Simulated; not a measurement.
What does this script print? It uses the Python package of the program (0.2.0).

Script `deck_vos.py`:
```python
import dft as az
import numpy as np


def main() -> None:
    inputs = {
        'crystal': {
            'lattice': [[2.763412, 0.0, 0.0], [-1.381706, 2.393185, 0.0], [0.0, 0.0, 4.258021]],
            'atoms': [
                {'symbol': 'V', 'position': [0.666667, 0.333333, 0.0], 'spin': 1.5},
                {'symbol': 'Os', 'position': [0.0, 0.0, 0.5]},
            ],
        },
        'magnetization': {'spin_polarized': True},
        'kpoints': {'mp_grid': {'grid': [10, 10, 6], 'shift': [0.5, 0.5, 0.5]}},
        'hamiltonian': {'xc': 'pbe'},
        'scf': {'occupations': {'method': 'fermi_dirac', 'width': 0.05}},
        'basis': {'ecutwfc': 510},
        'output': {'forces': True},
    }

    out = az.Session.from_dict(inputs).plan(threads=1).execute()
    r = out.report

    for key in ('converged', 'n_iterations', 'n_electrons', 'n_kpoints', 'n_pw', 'n_symmetry_ops', 'free_energy_ev', 'fermi_energy_ev'):
        print(f'{key:18s} {r[key]}')

    forces = np.array(r['forces_ev_ang'])
    norms = np.linalg.norm(forces, axis=1)
    print('largest force {:.4f} eV/A on atom {}'.format(norms.max(), norms.argmax()))
    print(np.array2string(forces, precision=4, suppress_small=True))

    print(f'net moment {r["magnetization_mub"]:.3f} muB, absolute {r["absolute_magnetization_mub"]:.3f} muB')
    for index, (site, m) in enumerate(zip(out.lattice.sites, r['site_moments_mub'])):
        print(f'  {index:2d} {site.symbol:2s} {m:7.3f}')

    print('doubts on the final state:', r['published_state_doubts'] or 'none')
    print('warnings:', sorted({n['data']['kind'] for n in out.notices if n['data'].get('severity') in ('warning', 'doubt')}) or 'none')


if __name__ == '__main__':
    main()
```

Running `python deck_vos.py` prints:
```text
DeckWarning: the atoms were moved onto the symmetric positions of the space group found under crystal.symmetry.tolerance 1.0e-5 (fractional; no operation is sought that the atoms, as they stand in a round, miss by more than twice it, and no atom is moved by as much as it), and the run uses the moved positions. Before a round's move an operation carried an atom to 1.38e-6 Å from where it should land, the largest such distance. Atom 0 (counting from 0) moved farthest, by 1.60e-6 Å; the longest [...]
DeckWarning: crystal.symmetry: narrowed to the stabiliser of the k-point mesh — unitary ops 12 → 4; excluded 8 operations that carry a point of the 10×10×6 mesh (shift [0.5, 0.5, 0.5]) off the mesh (the run samples exactly the mesh kpoints.mp_grid names, as under crystal.symmetry.detect: false, and its converged state has the mesh's symmetry, not the crystal's; ε∞, the Born charges and the force constants of a linear response (`dielectric:` by the response, `phonons.method: dfpt`) are averaged [...]
converged          True
n_iterations       13
n_electrons        29.0
n_kpoints          90
n_pw               735
n_symmetry_ops     4
free_energy_ev     -14296.963379158267
fermi_energy_ev    20.67336079933261
largest force 0.0203 eV/A on atom 1
[[ 0.0176 -0.0102  0.    ]
 [-0.0176  0.0102  0.    ]]
net moment 0.677 muB, absolute 0.738 muB
   0 V    0.573
   1 Os  -0.021
doubts on the final state: none
warnings: none
```
(Warnings from the package without file and line, shortened, repeats left out.)

Caveats:
- These settings explore the input space; cutoff and mesh may be short of convergence.
- The magnetic order follows from the starting moments and needn't be the lowest.
- For a metal this k-point mesh is coarse: on a finer one energies can move by several to tens of meV an atom and pressures by half a GPa or more, differences at one mesh by less.
- Only differences from the Fermi energy are physical; the zero of the scale is a convention.
- Spin-orbit coupling, which matters for elements this heavy, is left out.
- This cell is a computed structure, which may not be the phase found in nature.
- Timing: 13 s on 1 thread of Intel(R) Xeon(R) 6975P-C (Granite Rapids) (shared host), peak memory 0.52 GiB.

(Lines on the test bed's own set-up are left out of the output.)
